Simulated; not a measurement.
**WNH (triplet): SPW92, PBE, BLYP, r2SCAN, PBE0, B3LYP over vertical spin and charge gaps and displaced geometries, def2-SVP**

Aim: run WNH (triplet) with these functionals over vertical spin and charge gaps and displaced geometries, and hold them against the top wave-function level at the same points.

Method: def2-SVP, all electrons in the functionals; program: unnamed code, Gaussian basis.

Plan: SPW92, PBE, BLYP, r2SCAN, PBE0, B3LYP, at charge 0, triplet; charge 0, singlet; charge 0, quintet; charge 1, doublet; charge 1, quartet; displaced geometry v1; displaced geometry v2 (not every functional at every point).

22 further runs of the same task are left out: 1 for a known fault of the program, 8 that didn't finish, 13 set aside as unsound or not needed. Runs told in other sessions of the task aren't counted.

## 1. The system

The geometry is a PBE0/def2-TZVP stationary point (not a proven minimum). No spin-orbit coupling is included. Elements past krypton take def2 core potentials.

3 atoms, charge 0, spin multiplicity 3.

Atoms are counted from 1 here; the program's logs count them from 0.

Bond lengths: W1–N2 1.692 Å, N2–H3 1.008 Å. Angles: W1–N2–H3 180.0°.

Geometry (Å):

```xyz
3

W     0.0000    0.0000   -1.4643
N     0.0000    0.0000    0.2281
H     0.0000    0.0000    1.2362
```

No dispersion term is added. B3LYP takes the VWN-RPA correlation.

The geometry shown and the zero of energy belong to the point charge 0, triplet. The yardstick, UCCSD(T), and other wave-function levels (R restricted, U unrestricted, valence and pair active spaces) come from earlier runs.

## 2. SPW92, charge 0, triplet

in.yaml reads:

```yaml
crystal:
  periodic: [false, false, false]
  atoms:
    - {symbol: W, position_ang: [0.000000, 0.000000, -1.464300]}
    - {symbol: N, position_ang: [0.000000, 0.000000, 0.228100]}
    - {symbol: H, position_ang: [0.000000, 0.000000, 1.236200]}
basis:
  gaussian: {orbitals: def2-SVP}
magnetization: {spin_polarized: true, initial_magnetization: 2}
hamiltonian: {xc: {name: SPW92}}
```

Started as:

```bash
dft run in.yaml --threads 1 --pin off --events-out ev --progress --plain --max-ram 2393MiB
```

The program printed (excerpt; [...] marks lines left out):

```text
Functional definition: SPW92
  name "SPW92"
  cite "Dirac, Proc. Camb. Phil. Soc. 26, 376 (1930) doi:10.1017/S0305004100016108"
  cite "Slater, Phys. Rev. 81, 385 (1951) doi:10.1103/PhysRev.81.385"
  cite "Perdew & Wang, Phys. Rev. B 45, 13244 (1992) doi:10.1103/PhysRevB.45.13244"
[...]
537 factors; their error is unknown
[...]
mean field -3312.43570593 eV, -121.7297669432 hartree, gradient 1.2e-5 eV, S^2 2.034195; 7 other end points of the search recorded, 0 dependent functions left out
reference -3312.43573517 eV, -121.7297680180 hartree; 12, 10 occupied and 39, 41 virtual orbitals, 537 factors
Total energy: -3312.43573517 eV, -121.7297680180 hartree
```

Wall time 3.2 s (1 thread of Arm Neoverse V1, shared host).

From the report: ⟨S²⟩ of the determinant 2.034 (pure triplet: 2.00).

## 3. SPW92, charge 0, singlet

in.yaml: that of step 2 with these lines changed.

```diff
@@ -8,3 +8,3 @@
   gaussian: {orbitals: def2-SVP}
-magnetization: {spin_polarized: true, initial_magnetization: 2}
+magnetization: {spin_polarized: true, initial_magnetization: 0}
 hamiltonian: {xc: {name: SPW92}}
```

Launched as before.

The program printed (excerpt; [...] marks lines left out):

```text
Functional definition: SPW92
  name "SPW92"
  cite "Dirac, Proc. Camb. Phil. Soc. 26, 376 (1930) doi:10.1017/S0305004100016108"
  cite "Slater, Phys. Rev. 81, 385 (1951) doi:10.1103/PhysRev.81.385"
  cite "Perdew & Wang, Phys. Rev. B 45, 13244 (1992) doi:10.1103/PhysRevB.45.13244"
[...]
537 factors; their error is unknown
[...]
mean field -3312.01295386 eV, -121.7142310915 hartree, gradient 5.7e-5 eV, S^2 1.000118; 11 other end points of the search recorded, 0 dependent functions left out
reference -3312.01298332 eV, -121.7142321740 hartree; 11, 11 occupied and 40, 40 virtual orbitals, 537 factors
Total energy: -3312.01298332 eV, -121.7142321740 hartree
```

Wall time 7 s (1 thread of Arm Neoverse V1, shared host).

From the report: ⟨S²⟩ of the determinant 1.000 (pure singlet: 0.00). The determinant of SPW92 (⟨S²⟩ 1.00) is far from a pure spin state, so its energy mixes those of several spin states; that is harmless only where they are near-degenerate.

From charge 0, triplet: +0.423 eV.

## 4. SPW92, displaced geometry v2

in.yaml reads:

```yaml
crystal:
  periodic: [false, false, false]
  atoms:
    - {symbol: W, position_ang: [0.084376, 0.005225, -1.469302]}
    - {symbol: N, position_ang: [-0.080498, 0.013599, 0.234691]}
    - {symbol: H, position_ang: [-0.003878, -0.018825, 1.234611]}
basis:
  gaussian: {orbitals: def2-SVP}
magnetization: {spin_polarized: true, initial_magnetization: 2}
hamiltonian: {xc: {name: SPW92}}
```

Same command.

The program printed (excerpt; [...] marks lines left out):

```text
Functional definition: SPW92
  name "SPW92"
  cite "Dirac, Proc. Camb. Phil. Soc. 26, 376 (1930) doi:10.1017/S0305004100016108"
  cite "Slater, Phys. Rev. 81, 385 (1951) doi:10.1103/PhysRev.81.385"
  cite "Perdew & Wang, Phys. Rev. B 45, 13244 (1992) doi:10.1103/PhysRevB.45.13244"
[...]
537 factors; their error is unknown
[...]
mean field -3312.40406078 eV, -121.7286040056 hartree, gradient 6.7e-6 eV, S^2 2.037130; 8 other end points of the search recorded, 0 dependent functions left out
reference -3312.40409003 eV, -121.7286050806 hartree; 12, 10 occupied and 39, 41 virtual orbitals, 537 factors
Total energy: -3312.40409003 eV, -121.7286050806 hartree
```

It took 4.2 s on 1 thread of Arm Neoverse V1, shared host.

From the report: ⟨S²⟩ of the determinant 2.037 (pure triplet: 2.00).

From charge 0, triplet: +0.032 eV.

## 5. PBE, charge 0, triplet

in.yaml reads:

```yaml
crystal:
  periodic: [false, false, false]
  atoms:
    - {symbol: W, position_ang: [0.000000, 0.000000, -1.464300]}
    - {symbol: N, position_ang: [0.000000, 0.000000, 0.228100]}
    - {symbol: H, position_ang: [0.000000, 0.000000, 1.236200]}
basis:
  gaussian: {orbitals: def2-SVP}
magnetization: {spin_polarized: true, initial_magnetization: 2}
hamiltonian: {xc: {name: PBE}}
output: {orbitals: {seedname: orbitals}}
```

Launched as before.

The program printed (excerpt; [...] marks lines left out):

```text
Functional definition: PBE
  name "PBE"
  cite "Perdew, Burke & Ernzerhof, Phys. Rev. Lett. 77, 3865 (1996) doi:10.1103/PhysRevLett.77.3865"
  parent pbe
[...]
537 factors; their error is unknown
[...]
mean field -3327.23931856 eV, -122.2737896732 hartree, gradient 9.3e-6 eV, S^2 2.057673; 8 other end points of the search recorded, 0 dependent functions left out
reference -3327.23934972 eV, -122.2737908183 hartree; 12, 10 occupied and 39, 41 virtual orbitals, 537 factors
Total energy: -3327.23934972 eV, -122.2737908183 hartree
```

It took 10 s on 1 thread of Arm Neoverse V1, shared host.

From the report: ⟨S²⟩ of the determinant 2.058 (pure triplet: 2.00).

## 6. PBE, charge 0, singlet

in.yaml: that of step 5 with these lines changed.

```diff
@@ -8,3 +8,3 @@
   gaussian: {orbitals: def2-SVP}
-magnetization: {spin_polarized: true, initial_magnetization: 2}
+magnetization: {spin_polarized: true, initial_magnetization: 0}
 hamiltonian: {xc: {name: PBE}}
```

Same command.

The program printed (excerpt; [...] marks lines left out):

```text
Functional definition: PBE
  name "PBE"
  cite "Perdew, Burke & Ernzerhof, Phys. Rev. Lett. 77, 3865 (1996) doi:10.1103/PhysRevLett.77.3865"
  parent pbe
[...]
537 factors; their error is unknown
[...]
mean field -3326.95359203 eV, -122.2632894169 hartree, gradient 3.7e-5 eV, S^2 1.000371; 13 other end points of the search recorded, 0 dependent functions left out
reference -3326.95362287 eV, -122.2632905502 hartree; 11, 11 occupied and 40, 40 virtual orbitals, 537 factors
Total energy: -3326.95362287 eV, -122.2632905502 hartree
```

Wall time 17 s (1 thread of Arm Neoverse V1, shared host).

From the report: ⟨S²⟩ of the determinant 1.000 (pure singlet: 0.00). The determinant of PBE (⟨S²⟩ 1.00) is far from a pure spin state, so its energy mixes those of several spin states; that is harmless only where they are near-degenerate.

From charge 0, triplet: +0.286 eV.

## 7. PBE, charge 0, quintet

in.yaml: that of step 6 with these lines changed.

```diff
@@ -8,3 +8,3 @@
   gaussian: {orbitals: def2-SVP}
-magnetization: {spin_polarized: true, initial_magnetization: 0}
+magnetization: {spin_polarized: true, initial_magnetization: 4}
 hamiltonian: {xc: {name: PBE}}
```

The command is unchanged.

The program printed (excerpt; [...] marks lines left out):

```text
Functional definition: PBE
  name "PBE"
  cite "Perdew, Burke & Ernzerhof, Phys. Rev. Lett. 77, 3865 (1996) doi:10.1103/PhysRevLett.77.3865"
  parent pbe
[...]
537 factors; their error is unknown
[...]
mean field -3326.19777814 eV, -122.2355137689 hartree, gradient 1.6e-5 eV, S^2 6.024295; 6 other end points of the search recorded, 0 dependent functions left out
reference -3326.19781651 eV, -122.2355151787 hartree; 13, 9 occupied and 38, 42 virtual orbitals, 537 factors
Total energy: -3326.19781651 eV, -122.2355151787 hartree
```

Run time: 5.5 s. Hardware: 1 thread of Arm Neoverse V1, shared host.

From the report: ⟨S²⟩ of the determinant 6.024 (pure quintet: 6.00).

From charge 0, triplet: +1.042 eV.

## 8. PBE, charge 1, doublet

in.yaml: that of step 7 with these lines changed.

```diff
@@ -8,3 +8,4 @@
   gaussian: {orbitals: def2-SVP}
-magnetization: {spin_polarized: true, initial_magnetization: 4}
+total_charge: 1
+magnetization: {spin_polarized: true, initial_magnetization: 1}
 hamiltonian: {xc: {name: PBE}}
```

Launched as before.

The program printed (excerpt; [...] marks lines left out):

```text
Functional definition: PBE
  name "PBE"
  cite "Perdew, Burke & Ernzerhof, Phys. Rev. Lett. 77, 3865 (1996) doi:10.1103/PhysRevLett.77.3865"
  parent pbe
[...]
537 factors; their error is unknown
[...]
mean field -3319.76679689 eV, -121.9991795669 hartree, gradient 2.3e-5 eV, S^2 1.690751; 12 other end points of the search recorded, 0 dependent functions left out
reference -3319.76683419 eV, -121.9991809376 hartree; 11, 10 occupied and 40, 41 virtual orbitals, 537 factors
Total energy: -3319.76683419 eV, -121.9991809376 hartree
```

Wall time 11 s (1 thread of Arm Neoverse V1, shared host).

From the report: ⟨S²⟩ of the determinant 1.691 (pure doublet: 0.75). The determinant of PBE (⟨S²⟩ 1.69) is far from a pure spin state, so its energy mixes those of several spin states; that is harmless only where they are near-degenerate.

From charge 0, triplet: +7.473 eV.

## 9. PBE, charge 1, quartet

in.yaml: that of step 8 with these lines changed.

```diff
@@ -9,3 +9,3 @@
 total_charge: 1
-magnetization: {spin_polarized: true, initial_magnetization: 1}
+magnetization: {spin_polarized: true, initial_magnetization: 3}
 hamiltonian: {xc: {name: PBE}}
```

Same command.

The program printed (excerpt; [...] marks lines left out):

```text
Functional definition: PBE
  name "PBE"
  cite "Perdew, Burke & Ernzerhof, Phys. Rev. Lett. 77, 3865 (1996) doi:10.1103/PhysRevLett.77.3865"
  parent pbe
[...]
537 factors; their error is unknown
[...]
mean field -3320.39597038 eV, -122.0223012663 hartree, gradient 5.4e-5 eV, S^2 3.798160; 0 other end points of the search recorded, 0 dependent functions left out
reference -3320.39601088 eV, -122.0223027547 hartree; 12, 9 occupied and 39, 42 virtual orbitals, 537 factors
Total energy: -3320.39601088 eV, -122.0223027547 hartree
```

It took 1.9 s on 1 thread of Arm Neoverse V1, shared host.

From the report: ⟨S²⟩ of the determinant 3.798 (pure quartet: 3.75).

From charge 0, triplet: +6.843 eV.

## 10. PBE, displaced geometry v1

in.yaml reads:

```yaml
crystal:
  periodic: [false, false, false]
  atoms:
    - {symbol: W, position_ang: [-0.015433, -0.009008, -1.442660]}
    - {symbol: N, position_ang: [-0.016266, -0.025151, 0.238587]}
    - {symbol: H, position_ang: [0.031698, 0.034159, 1.204073]}
basis:
  gaussian: {orbitals: def2-SVP}
magnetization: {spin_polarized: true, initial_magnetization: 2}
hamiltonian: {xc: {name: PBE}}
output: {orbitals: {seedname: orbitals}}
```

Same command.

The program printed (excerpt; [...] marks lines left out):

```text
Functional definition: PBE
  name "PBE"
  cite "Perdew, Burke & Ernzerhof, Phys. Rev. Lett. 77, 3865 (1996) doi:10.1103/PhysRevLett.77.3865"
  parent pbe
[...]
537 factors; their error is unknown
[...]
mean field -3327.15533566 eV, -122.2707033586 hartree, gradient 4.9e-5 eV, S^2 2.053936; 12 other end points of the search recorded, 0 dependent functions left out
reference -3327.15536689 eV, -122.2707045064 hartree; 12, 10 occupied and 39, 41 virtual orbitals, 537 factors
Total energy: -3327.15536689 eV, -122.2707045064 hartree
```

Run time: 10 s. Hardware: 1 thread of Arm Neoverse V1, shared host.

From the report: ⟨S²⟩ of the determinant 2.054 (pure triplet: 2.00).

From charge 0, triplet: +0.084 eV.

## 11. PBE, displaced geometry v2

in.yaml reads:

```yaml
crystal:
  periodic: [false, false, false]
  atoms:
    - {symbol: W, position_ang: [0.084376, 0.005225, -1.469302]}
    - {symbol: N, position_ang: [-0.080498, 0.013599, 0.234691]}
    - {symbol: H, position_ang: [-0.003878, -0.018825, 1.234611]}
basis:
  gaussian: {orbitals: def2-SVP}
magnetization: {spin_polarized: true, initial_magnetization: 2}
hamiltonian: {xc: {name: PBE}}
output: {orbitals: {seedname: orbitals}}
```

Same command.

The program printed (excerpt; [...] marks lines left out):

```text
Functional definition: PBE
  name "PBE"
  cite "Perdew, Burke & Ernzerhof, Phys. Rev. Lett. 77, 3865 (1996) doi:10.1103/PhysRevLett.77.3865"
  parent pbe
[...]
537 factors; their error is unknown
[...]
mean field -3327.22284106 eV, -122.2731841364 hartree, gradient 3.6e-5 eV, S^2 2.062756; 12 other end points of the search recorded, 0 dependent functions left out
reference -3327.22287228 eV, -122.2731852836 hartree; 12, 10 occupied and 39, 41 virtual orbitals, 537 factors
Total energy: -3327.22287228 eV, -122.2731852836 hartree
```

Run time: 12 s. Hardware: 1 thread of Arm Neoverse V1, shared host.

From the report: ⟨S²⟩ of the determinant 2.063 (pure triplet: 2.00).

From charge 0, triplet: +0.016 eV.

## 12. BLYP, charge 0, triplet

in.yaml reads:

```yaml
crystal:
  periodic: [false, false, false]
  atoms:
    - {symbol: W, position_ang: [0.000000, 0.000000, -1.464300]}
    - {symbol: N, position_ang: [0.000000, 0.000000, 0.228100]}
    - {symbol: H, position_ang: [0.000000, 0.000000, 1.236200]}
basis:
  gaussian: {orbitals: def2-SVP}
magnetization: {spin_polarized: true, initial_magnetization: 2}
hamiltonian: {xc: {name: BLYP}}
```

Launched as before.

The program printed (excerpt; [...] marks lines left out):

```text
Functional definition: BLYP
  name "BLYP"
  cite "Becke, Phys. Rev. A 38, 3098 (1988) doi:10.1103/PhysRevA.38.3098"
  cite "Lee, Yang & Parr, Phys. Rev. B 37, 785 (1988) doi:10.1103/PhysRevB.37.785"
[...]
537 factors; their error is unknown
[...]
mean field -3327.39038224 eV, -122.2793411610 hartree, gradient 5.0e-6 eV, S^2 2.042657; 9 other end points of the search recorded, 0 dependent functions left out
reference -3327.39062064 eV, -122.2793499221 hartree; 12, 10 occupied and 39, 41 virtual orbitals, 537 factors
Total energy: -3327.39062064 eV, -122.2793499221 hartree
```

Run time: 9.5 s. Hardware: 1 thread of Arm Neoverse V1, shared host.

From the report: ⟨S²⟩ of the determinant 2.043 (pure triplet: 2.00).

## 13. BLYP, displaced geometry v1

in.yaml reads:

```yaml
crystal:
  periodic: [false, false, false]
  atoms:
    - {symbol: W, position_ang: [-0.015433, -0.009008, -1.442660]}
    - {symbol: N, position_ang: [-0.016266, -0.025151, 0.238587]}
    - {symbol: H, position_ang: [0.031698, 0.034159, 1.204073]}
basis:
  gaussian: {orbitals: def2-SVP}
magnetization: {spin_polarized: true, initial_magnetization: 2}
hamiltonian: {xc: {name: BLYP}}
```

The command is unchanged.

The program printed (excerpt; [...] marks lines left out):

```text
Functional definition: BLYP
  name "BLYP"
  cite "Becke, Phys. Rev. A 38, 3098 (1988) doi:10.1103/PhysRevA.38.3098"
  cite "Lee, Yang & Parr, Phys. Rev. B 37, 785 (1988) doi:10.1103/PhysRevB.37.785"
[...]
537 factors; their error is unknown
[...]
mean field -3327.29932614 eV, -122.2759949112 hartree, gradient 3.4e-5 eV, S^2 2.039970; 8 other end points of the search recorded, 0 dependent functions left out
reference -3327.29956404 eV, -122.2760036539 hartree; 12, 10 occupied and 39, 41 virtual orbitals, 537 factors
Total energy: -3327.29956404 eV, -122.2760036539 hartree
```

Run time: 12 s. Hardware: 1 thread of Arm Neoverse V1, shared host.

From the report: ⟨S²⟩ of the determinant 2.040 (pure triplet: 2.00).

From charge 0, triplet: +0.091 eV.

## 14. r2SCAN, charge 0, triplet

in.yaml reads:

```yaml
crystal:
  periodic: [false, false, false]
  atoms:
    - {symbol: W, position_ang: [0.000000, 0.000000, -1.464300]}
    - {symbol: N, position_ang: [0.000000, 0.000000, 0.228100]}
    - {symbol: H, position_ang: [0.000000, 0.000000, 1.236200]}
basis:
  gaussian: {orbitals: def2-SVP}
magnetization: {spin_polarized: true, initial_magnetization: 2}
hamiltonian: {xc: {name: r2SCAN}}
```

Same command.

The program printed (excerpt; [...] marks lines left out):

```text
Functional definition: r2SCAN
  name "r2SCAN"
  cite "Furness, Kaplan, Ning, Perdew & Sun, J. Phys. Chem. Lett. 11, 8208 (2020) doi:10.1021/acs.jpclett.0c02405"
  cite "Furness, Kaplan, Ning, Perdew & Sun, J. Phys. Chem. Lett. 11, 9248 (2020) doi:10.1021/acs.jpclett.0c03077"
  parent r2scan
[...]
537 factors; their error is unknown
[...]
mean field -3327.72421861 eV, -122.2916094215 hartree, gradient 1.8e-5 eV, S^2 2.183328; 4 other end points of the search recorded, 0 dependent functions left out
reference -3327.72423608 eV, -122.2916100633 hartree; 12, 10 occupied and 39, 41 virtual orbitals, 537 factors
Total energy: -3327.72423608 eV, -122.2916100633 hartree
```

Run time: 6.5 s. Hardware: 1 thread of Arm Neoverse V1, shared host.

From the report: ⟨S²⟩ of the determinant 2.183 (pure triplet: 2.00).

## 15. r2SCAN, charge 0, singlet

in.yaml: that of step 14 with these lines changed.

```diff
@@ -8,3 +8,4 @@
   gaussian: {orbitals: def2-SVP}
-magnetization: {spin_polarized: true, initial_magnetization: 2}
+magnetization: {spin_polarized: true, initial_magnetization: 0}
 hamiltonian: {xc: {name: r2SCAN}}
+output: {forces: true}
```

The command is unchanged.

The program printed:

```text
Functional definition: r2SCAN
  name "r2SCAN"
  cite "Furness, Kaplan, Ning, Perdew & Sun, J. Phys. Chem. Lett. 11, 8208 (2020) doi:10.1021/acs.jpclett.0c02405"
  cite "Furness, Kaplan, Ning, Perdew & Sun, J. Phys. Chem. Lett. 11, 9248 (2020) doi:10.1021/acs.jpclett.0c03077"
  parent r2scan
  parameter k0 = 0.174
  parameter k1 = 0.065
  parameter a1 = 4.9479
  exchange = r2scan_x(k0 = k0, k1 = k1, a1 = a1)
  correlation = r2scan_c
537 factors; their error is unknown
mean field evaluation 1: about -3317.6530 eV, gradient 4.7e1 eV
mean field evaluation 2: about -3209.4688 eV, gradient 1.4e2 eV
mean field evaluation 4: about -3325.7795 eV, gradient 1.3e1 eV
mean field evaluation 8: about -3326.6998 eV, gradient 1.1e-1 eV
mean field evaluation 16: about -3326.6998 eV, gradient 3.2e-5 eV
mean field evaluation 32: about -3326.8142 eV, gradient 3.5e-1 eV
mean field evaluation 64: about -3325.2263 eV, gradient 7.6e0 eV
mean field evaluation 96: about -3327.4392 eV, gradient 6.7e0 eV
mean field -3327.60704061 eV, -122.2873032095 hartree, gradient 1.3e-5 eV, S^2 1.001231; 10 other end points of the search recorded, 0 dependent functions left out
the calculation of the forces begins
reference -3327.60705690 eV, -122.2873038079 hartree; 11, 11 occupied and 40, 40 virtual orbitals, 537 factors
Total energy: -3327.60705690 eV, -122.2873038079 hartree
Atom 0 at     0.000000     0.000000    -1.464300 Å, force     0.000000     0.000000    -0.190016 eV/Å
Atom 1 at     0.000000     0.000000     0.228100 Å, force    -0.000000    -0.000000    -0.195607 eV/Å
Atom 2 at     0.000000     0.000000     1.236200 Å, force     0.000000     0.000000     0.385623 eV/Å
Dipole moment:    -0.000000     0.000000    -0.012081 e Å
```

Wall time 35 s (1 thread of Arm Neoverse V1, shared host).

From the report: ⟨S²⟩ of the determinant 1.001 (pure singlet: 0.00). The determinant of r2SCAN (⟨S²⟩ 1.00) is far from a pure spin state, so its energy mixes those of several spin states; that is harmless only where they are near-degenerate.

From charge 0, triplet: +0.117 eV.

## 16. r2SCAN, charge 0, quintet

in.yaml: that of step 15 with these lines changed.

```diff
@@ -8,4 +8,3 @@
   gaussian: {orbitals: def2-SVP}
-magnetization: {spin_polarized: true, initial_magnetization: 0}
+magnetization: {spin_polarized: true, initial_magnetization: 4}
 hamiltonian: {xc: {name: r2SCAN}}
-output: {forces: true}
```

Launched as before.

The program printed (excerpt; [...] marks lines left out):

```text
Functional definition: r2SCAN
  name "r2SCAN"
  cite "Furness, Kaplan, Ning, Perdew & Sun, J. Phys. Chem. Lett. 11, 8208 (2020) doi:10.1021/acs.jpclett.0c02405"
  cite "Furness, Kaplan, Ning, Perdew & Sun, J. Phys. Chem. Lett. 11, 9248 (2020) doi:10.1021/acs.jpclett.0c03077"
  parent r2scan
[...]
537 factors; their error is unknown
[...]
mean field -3327.06030639 eV, -122.2672110973 hartree, gradient 2.0e-5 eV, S^2 6.042675; 6 other end points of the search recorded, 0 dependent functions left out
reference -3327.06033091 eV, -122.2672119983 hartree; 13, 9 occupied and 38, 42 virtual orbitals, 537 factors
Total energy: -3327.06033091 eV, -122.2672119983 hartree
```

Run time: 13 s. Hardware: 1 thread of Arm Neoverse V1, shared host.

From the report: ⟨S²⟩ of the determinant 6.043 (pure quintet: 6.00).

From charge 0, triplet: +0.664 eV.

(Part 1 of 3 ends here.)
